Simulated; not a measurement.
**C8H12Sn: single points with varied inputs**

Aim: run C8H12Sn under a spread of inputs, and see what each costs and gives.

The runs use an electronic-structure code, Gaussian basis; the settings change from run to run.

## (1) The geometry

The structure was relaxed beforehand with PBE0-D4 in a triple-zeta def2 set. Sn takes a core potential in def2 sets; no spin-orbit term is included.

SMILES `C=[CH][Sn]([CH]=C)([CH]=C)[CH]=C`, 21 atoms, charge 0, spin multiplicity 1.

Atoms are counted from 1 here; the program's logs count them from 0.

Bond lengths: C1–C2 1.328 Å, C1–H10 1.087 Å, C1–H11 1.088 Å, C2–Sn3 2.131 Å, C2–H12 1.088 Å, Sn3–C4 2.131 Å, Sn3–C6 2.131 Å, Sn3–C8 2.131 Å, C4–C5 1.329 Å, C4–H13 1.088 Å, C5–H14 1.088 Å, C5–H15 1.087 Å, C6–C7 1.328 Å, C6–H16 1.088 Å, C7–H17 1.087 Å, C7–H18 1.088 Å, C8–C9 1.328 Å, C8–H19 1.088 Å and more. Angles: C2–C1–H10 122.0°, C2–C1–H11 122.0°, H10–C1–H11 116.0°, C1–C2–Sn3 122.2°, C1–C2–H12 118.7°, Sn3–C2–H12 119.1°, C2–Sn3–C4 107.9°, C2–Sn3–C6 111.0°, C2–Sn3–C8 110.2°, C4–Sn3–C6 108.6°, C4–Sn3–C8 111.1°, C6–Sn3–C8 107.9°, Sn3–C4–C5 122.9°, Sn3–C4–H13 118.6°, C5–C4–H13 118.5°, C4–C5–H14 122.0°, C4–C5–H15 122.2°, H14–C5–H15 115.8° and more.

## (2) CAM-B3LYP/def2-mTZVPP

This run has a point charge of 0.50 e beside it.

The input, in.yaml:

```yaml
crystal:
  periodic: [false, false, false]
  atoms:
    - {symbol: C, position_ang: [1.699978, -1.769667, -2.063030]}
    - {symbol: C, position_ang: [1.593107, -1.601217, -0.749979]}
    - {symbol: Sn, position_ang: [0.383957, -0.067742, 0.102268]}
    - {symbol: C, position_ang: [-0.300236, 1.184088, -1.480414]}
    - {symbol: C, position_ang: [-1.416788, 0.944643, -2.159360]}
    - {symbol: C, position_ang: [-1.310080, -0.892930, 1.096991]}
    - {symbol: C, position_ang: [-2.473860, -0.258757, 1.188259]}
    - {symbol: C, position_ang: [1.505794, 1.046150, 1.530596]}
    - {symbol: C, position_ang: [1.053418, 1.281491, 2.756930]}
    - {symbol: H, position_ang: [1.173837, -1.133104, -2.770220]}
    - {symbol: H, position_ang: [2.317872, -2.553564, -2.496063]}
    - {symbol: H, position_ang: [2.145118, -2.268225, -0.090284]}
    - {symbol: H, position_ang: [0.293355, 2.055739, -1.749354]}
    - {symbol: H, position_ang: [-1.748392, 1.591162, -2.969378]}
    - {symbol: H, position_ang: [-2.058534, 0.095541, -1.939091]}
    - {symbol: H, position_ang: [-1.217221, -1.875258, 1.556248]}
    - {symbol: H, position_ang: [-2.635730, 0.721692, 0.747981]}
    - {symbol: H, position_ang: [-3.327229, -0.692396, 1.705747]}
    - {symbol: H, position_ang: [2.483594, 1.433684, 1.250475]}
    - {symbol: H, position_ang: [0.085406, 0.918486, 3.093492]}
    - {symbol: H, position_ang: [1.627834, 1.850786, 3.484783]}
basis:
  gaussian: {orbitals: def2-mTZVPP, point_charges: [{charge: 0.50, position_ang: [6.701, 0.001, 0.964]}]}
hamiltonian: {xc: {name: CAM-B3LYP}}
output: {forces: true}
```

Launch:

```console
> dft run in.yaml --threads 4 --pin off --events-out ev --progress --plain --max-ram 66560MiB --backend cpu
```

Standard output (excerpt; [...] marks lines left out):

```text
Functional definition: CAM-B3LYP
  name "CAM-B3LYP"
  cite "Yanai, Tew & Handy, Chem. Phys. Lett. 393, 51 (2004) doi:10.1016/j.cplett.2004.06.011"
  cite "Iikura, Tsuneda, Yanai & Hirao, J. Chem. Phys. 115, 3540 (2001) doi:10.1063/1.1383587"
  cite "Becke, Phys. Rev. A 38, 3098 (1988) doi:10.1103/PhysRevA.38.3098"
  cite "Lee, Yang & Parr, Phys. Rev. B 37, 785 (1988) doi:10.1103/PhysRevB.37.785"
  cite "Vosko, Wilk & Nusair, Can. J. Phys. 58, 1200 (1980) doi:10.1139/p80-159"
[...]
  # Exact exchange under (alpha + beta erf(omega r))/r, Becke's under what is left of 1/r.
[...]
2420 factors; integrals over basis functions are off by at most 9.9e-4 eV
636 factors; integrals over basis functions are off by at most 9.7e-6 eV
[...]
mean field -14316.95097734 eV, -526.1382440394 hartree, gradient 3.2e-5 eV, S^2 0.000000; 0 other end points of the search recorded, 0 dependent functions left out
[...]
reference -14316.95116116 eV, -526.1382507945 hartree; 41, 41 occupied and 207, 207 virtual orbitals, 2420 factors
Total energy: -14316.95116116 eV, -526.1382507945 hartree
Atom 0 at     1.699978    -1.769667    -2.063030 Å, force     0.071552    -0.015788     0.093525 eV/Å
Atom 1 at     1.593107    -1.601217    -0.749979 Å, force     0.152765    -0.045754    -0.149785 eV/Å
Atom 2 at     0.383957    -0.067742     0.102268 Å, force    -0.196575    -0.003813    -0.039339 eV/Å
[...]
Atom 5 at    -1.310080    -0.892930     1.096991 Å, force    -0.182591     0.016203     0.089280 eV/Å
Atom 6 at    -2.473860    -0.258757     1.188259 Å, force     0.086302    -0.078497     0.009835 eV/Å
Atom 7 at     1.505794     1.046150     1.530596 Å, force     0.044907     0.018636     0.206487 eV/Å
Atom 8 at     1.053418     1.281491     2.756930 Å, force     0.119258     0.006511    -0.068063 eV/Å
Atom 9 at     1.173837    -1.133104    -2.770220 Å, force     0.025115    -0.045175     0.029006 eV/Å
Atom 10 at     2.317872    -2.553564    -2.496063 Å, force    -0.053785     0.019586     0.011480 eV/Å
Atom 11 at     2.145118    -2.268225    -0.090284 Å, force    -0.030272    -0.026433    -0.049800 eV/Å
Atom 12 at     0.293355     2.055739    -1.749354 Å, force    -0.049484    -0.026602    -0.001628 eV/Å
Atom 13 at    -1.748392     1.591162    -2.969378 Å, force     0.021956    -0.035108     0.050146 eV/Å
Atom 14 at    -2.058534     0.095541    -1.939091 Å, force     0.018551     0.044262    -0.020426 eV/Å
Atom 15 at    -1.217221    -1.875258     1.556248 Å, force    -0.024253     0.044758    -0.023720 eV/Å
Atom 16 at    -2.635730     0.721692     0.747981 Å, force    -0.009813    -0.044717     0.025029 eV/Å
Atom 17 at    -3.327229    -0.692396     1.705747 Å, force     0.053966     0.020558    -0.032634 eV/Å
Atom 18 at     2.483594     1.433684     1.250475 Å, force    -0.031438     0.046947     0.040835 eV/Å
Atom 19 at     0.085406     0.918486     3.093492 Å, force     0.055394     0.028203    -0.013787 eV/Å
Atom 20 at     1.627834     1.850786     3.484783 Å, force    -0.047665    -0.013682    -0.028350 eV/Å
Dipole moment:    -0.203002     0.007324    -0.030524 e Å
```

It took 9 s on 4 threads of AMD EPYC 7R13, shared host; peak memory 1.2 GiB.

Largest force 0.219 eV/Å, dipole 0.99 D.

## (3) PBE-QIDH/def2-TZVPP

Options: coordinates scaled by 1.05, the search for lower states set to off.

The input, in.yaml:

```yaml
crystal:
  periodic: [false, false, false]
  atoms:
    - {symbol: C, position_ang: [1.784977, -1.858150, -2.166181]}
    - {symbol: C, position_ang: [1.672763, -1.681278, -0.787478]}
    - {symbol: Sn, position_ang: [0.403155, -0.071130, 0.107381]}
    - {symbol: C, position_ang: [-0.315248, 1.243292, -1.554435]}
    - {symbol: C, position_ang: [-1.487628, 0.991875, -2.267328]}
    - {symbol: C, position_ang: [-1.375584, -0.937577, 1.151841]}
    - {symbol: C, position_ang: [-2.597553, -0.271695, 1.247672]}
    - {symbol: C, position_ang: [1.581083, 1.098458, 1.607125]}
    - {symbol: C, position_ang: [1.106089, 1.345566, 2.894777]}
    - {symbol: H, position_ang: [1.232529, -1.189759, -2.908731]}
    - {symbol: H, position_ang: [2.433766, -2.681242, -2.620866]}
    - {symbol: H, position_ang: [2.252374, -2.381636, -0.094798]}
    - {symbol: H, position_ang: [0.308023, 2.158525, -1.836822]}
    - {symbol: H, position_ang: [-1.835811, 1.670720, -3.117846]}
    - {symbol: H, position_ang: [-2.161461, 0.100318, -2.036045]}
    - {symbol: H, position_ang: [-1.278083, -1.969021, 1.634060]}
    - {symbol: H, position_ang: [-2.767517, 0.757777, 0.785380]}
    - {symbol: H, position_ang: [-3.493590, -0.727016, 1.791034]}
    - {symbol: H, position_ang: [2.607773, 1.505368, 1.312999]}
    - {symbol: H, position_ang: [0.089677, 0.964411, 3.248167]}
    - {symbol: H, position_ang: [1.709226, 1.943325, 3.659022]}
basis:
  gaussian: {orbitals: def2-TZVPP}
hamiltonian: {xc: {name: PBE-QIDH}}
scf: {lower_state_search: off}
```

Launch:

```console
> dft run in.yaml --threads 4 --pin off --events-out ev --progress --plain --max-ram 66560MiB --backend cuda --devices 0, --max-vram 37GiB
```

Standard output (excerpt; [...] marks lines left out):

```text
Functional definition: PBE-QIDH
  name "PBE-QIDH"
  cite "Brémond, Sancho-García, Pérez-Jiménez & Adamo, J. Chem. Phys. 141, 031101 (2014) doi:10.1063/1.4890314"
  cite "Perdew, Burke & Ernzerhof, Phys. Rev. Lett. 77, 3865 (1996) doi:10.1103/PhysRevLett.77.3865"
[...]
2923 factors; integrals over basis functions are off by at most 9.3e-4 eV
[...]
mean field -14287.42052645 eV, -525.0530199855 hartree, gradient 8.0e-6 eV, S^2 0.000000; 0 other end points of the search recorded, 0 dependent functions left out
12 core orbitals not correlated: weight in the atoms' cores, before any rotation towards them, 1.000 or more for the frozen orbitals, at most 0.000 for the correlated occupied ones
reference -14287.42054566 eV, -525.0530206914 hartree; 29, 29 occupied and 425, 425 virtual orbitals, 2923 factors
second order -50.60461044 eV of doubles, -0.00000000 eV of singles
Total energy: -14304.28874914 eV, -525.6729157357 hartree
Checks for a lower state left out: stability, starts, cluster_reference, orbital_swaps, neighbouring_geometries, increment
```

Wall time 11 s (1 × H100 (card shared with other runs) with 4 threads of AMD EPYC 7R13, shared host); peak host memory 2.4 GiB.

## (4) revPBE/def2-mTZVPP

Set apart from the defaults: D4 dispersion.

The input, in.yaml:

```yaml
crystal:
  periodic: [false, false, false]
  atoms:
    - {symbol: C, position_ang: [1.699978, -1.769667, -2.063030]}
    - {symbol: C, position_ang: [1.593107, -1.601217, -0.749979]}
    - {symbol: Sn, position_ang: [0.383957, -0.067742, 0.102268]}
    - {symbol: C, position_ang: [-0.300236, 1.184088, -1.480414]}
    - {symbol: C, position_ang: [-1.416788, 0.944643, -2.159360]}
    - {symbol: C, position_ang: [-1.310080, -0.892930, 1.096991]}
    - {symbol: C, position_ang: [-2.473860, -0.258757, 1.188259]}
    - {symbol: C, position_ang: [1.505794, 1.046150, 1.530596]}
    - {symbol: C, position_ang: [1.053418, 1.281491, 2.756930]}
    - {symbol: H, position_ang: [1.173837, -1.133104, -2.770220]}
    - {symbol: H, position_ang: [2.317872, -2.553564, -2.496063]}
    - {symbol: H, position_ang: [2.145118, -2.268225, -0.090284]}
    - {symbol: H, position_ang: [0.293355, 2.055739, -1.749354]}
    - {symbol: H, position_ang: [-1.748392, 1.591162, -2.969378]}
    - {symbol: H, position_ang: [-2.058534, 0.095541, -1.939091]}
    - {symbol: H, position_ang: [-1.217221, -1.875258, 1.556248]}
    - {symbol: H, position_ang: [-2.635730, 0.721692, 0.747981]}
    - {symbol: H, position_ang: [-3.327229, -0.692396, 1.705747]}
    - {symbol: H, position_ang: [2.483594, 1.433684, 1.250475]}
    - {symbol: H, position_ang: [0.085406, 0.918486, 3.093492]}
    - {symbol: H, position_ang: [1.627834, 1.850786, 3.484783]}
basis:
  gaussian: {orbitals: def2-mTZVPP}
hamiltonian: {xc: {name: revPBE}, dispersion: d4}
output: {forces: true}
```

Launch:

```console
> dft run in.yaml --threads 4 --pin off --events-out ev --progress --plain --max-ram 66560MiB --backend cpu
```

Standard output (excerpt; [...] marks lines left out):

```text
Functional definition: revPBE
  name "revPBE"
  cite "Zhang & Yang, Phys. Rev. Lett. 80, 890 (1998) doi:10.1103/PhysRevLett.80.890"
  cite "Perdew, Burke & Ernzerhof, Phys. Rev. Lett. 77, 3865 (1996) doi:10.1103/PhysRevLett.77.3865"
[...]
2545 factors; their error is unknown
[...]
mean field -14321.17983030 eV, -526.2936515193 hartree, gradient 5.3e-5 eV, S^2 0.000000; 0 other end points of the search recorded, 0 dependent functions left out
[...]
reference -14321.17990222 eV, -526.2936541621 hartree; 41, 41 occupied and 207, 207 virtual orbitals, 2545 factors
Total energy: -14322.74743911 eV, -526.3512600805 hartree
Atom 0 at     1.699978    -1.769667    -2.063030 Å, force     0.042737    -0.061055    -0.512044 eV/Å
Atom 1 at     1.593107    -1.601217    -0.749979 Å, force     0.025811    -0.026583     0.438863 eV/Å
[...]
Atom 11 at     2.145118    -2.268225    -0.090284 Å, force     0.141745    -0.167730     0.204170 eV/Å
Atom 12 at     0.293355     2.055739    -1.749354 Å, force     0.179696     0.231535    -0.051254 eV/Å
Atom 13 at    -1.748392     1.591162    -2.969378 Å, force    -0.105027     0.161031    -0.220226 eV/Å
Atom 14 at    -2.058534     0.095541    -1.939091 Å, force    -0.183808    -0.216760     0.042838 eV/Å
Atom 15 at    -1.217221    -1.875258     1.556248 Å, force     0.051721    -0.269697     0.114134 eV/Å
Atom 16 at    -2.635730     0.721692     0.747981 Å, force    -0.064308     0.257421    -0.109807 eV/Å
Atom 17 at    -3.327229    -0.692396     1.705747 Å, force    -0.239660    -0.099393     0.134378 eV/Å
Atom 18 at     2.483594     1.433684     1.250475 Å, force     0.266755     0.092961    -0.103579 eV/Å
Atom 19 at     0.085406     0.918486     3.093492 Å, force    -0.251657    -0.085725     0.108902 eV/Å
Atom 20 at     1.627834     1.850786     3.484783 Å, force     0.140282     0.151338     0.208411 eV/Å
Dipole moment:    -0.015739     0.003241    -0.004065 e Å
```

Wall time 3.8 s (4 threads of AMD EPYC 7R13, shared host); peak memory 0.47 GiB.

Largest force 0.518 eV/Å, dipole 0.08 D.

## (5) B3LYP/STO-3G

This run has multiplicity 3, D3(BJ) dispersion.

Edit in.yaml of step 4 so:

```diff
@@ -25,4 +25,5 @@
 basis:
-  gaussian: {orbitals: def2-mTZVPP}
-hamiltonian: {xc: {name: revPBE}, dispersion: d4}
+  gaussian: {orbitals: STO-3G}
+magnetization: {spin_polarized: true, initial_magnetization: 2}
+hamiltonian: {xc: {name: B3LYP}, dispersion: d3bj}
 output: {forces: true}
```

Same command.

Standard output (excerpt; [...] marks lines left out):

```text
Functional definition: B3LYP
  name "B3LYP"
  cite "Stephens, Devlin, Chabalowski & Frisch, J. Phys. Chem. 98, 11623 (1994) doi:10.1021/j100096a001"
  cite "Becke, Phys. Rev. A 38, 3098 (1988) doi:10.1103/PhysRevA.38.3098"
  cite "Lee, Yang & Parr, Phys. Rev. B 37, 785 (1988) doi:10.1103/PhysRevB.37.785"
  cite "Vosko, Wilk & Nusair, Can. J. Phys. 58, 1200 (1980) doi:10.1139/p80-159"
[...]
1090 factors; integrals over basis functions are off by at most 4.0e-5 eV
[...]
mean field -170706.19899971 eV, -6273.3371044218 hartree, gradient 1.9e-5 eV, S^2 2.007254; 0 other end points of the search recorded, 0 dependent functions left out
[...]
reference -170706.19930460 eV, -6273.3371156262 hartree; 56, 54 occupied and 23, 25 virtual orbitals, 1090 factors
Total energy: -170707.24456027 eV, -6273.3755280639 hartree
[...]
Atom 11 at     2.145118    -2.268225    -0.090284 Å, force     0.280930    -0.367024     0.180910 eV/Å
Atom 12 at     0.293355     2.055739    -1.749354 Å, force     0.169007     0.420337    -0.237009 eV/Å
Atom 13 at    -1.748392     1.591162    -2.969378 Å, force    -0.249779     0.195339    -0.371093 eV/Å
Atom 14 at    -2.058534     0.095541    -1.939091 Å, force    -0.343986    -0.333488     0.004591 eV/Å
Atom 15 at    -1.217221    -1.875258     1.556248 Å, force    -0.009849    -0.302916     0.143027 eV/Å
Atom 16 at    -2.635730     0.721692     0.747981 Å, force    -0.203214     0.286047    -0.094715 eV/Å
Atom 17 at    -3.327229    -0.692396     1.705747 Å, force    -0.363277     0.018857     0.121079 eV/Å
Atom 18 at     2.483594     1.433684     1.250475 Å, force     0.447377     0.237706     0.002068 eV/Å
Atom 19 at     0.085406     0.918486     3.093492 Å, force    -0.382360    -0.109075     0.251580 eV/Å
Atom 20 at     1.627834     1.850786     3.484783 Å, force     0.152199     0.228375     0.413097 eV/Å
Dipole moment:     0.027512    -0.017202     0.034777 e Å
```

It took 4.7 s on 4 threads of AMD EPYC 7R13, shared host; peak memory 0.44 GiB.

Largest force 14.647 eV/Å, dipole 0.23 D, ⟨S²⟩ 2.007.

(Part 1 of 2 ends here.)
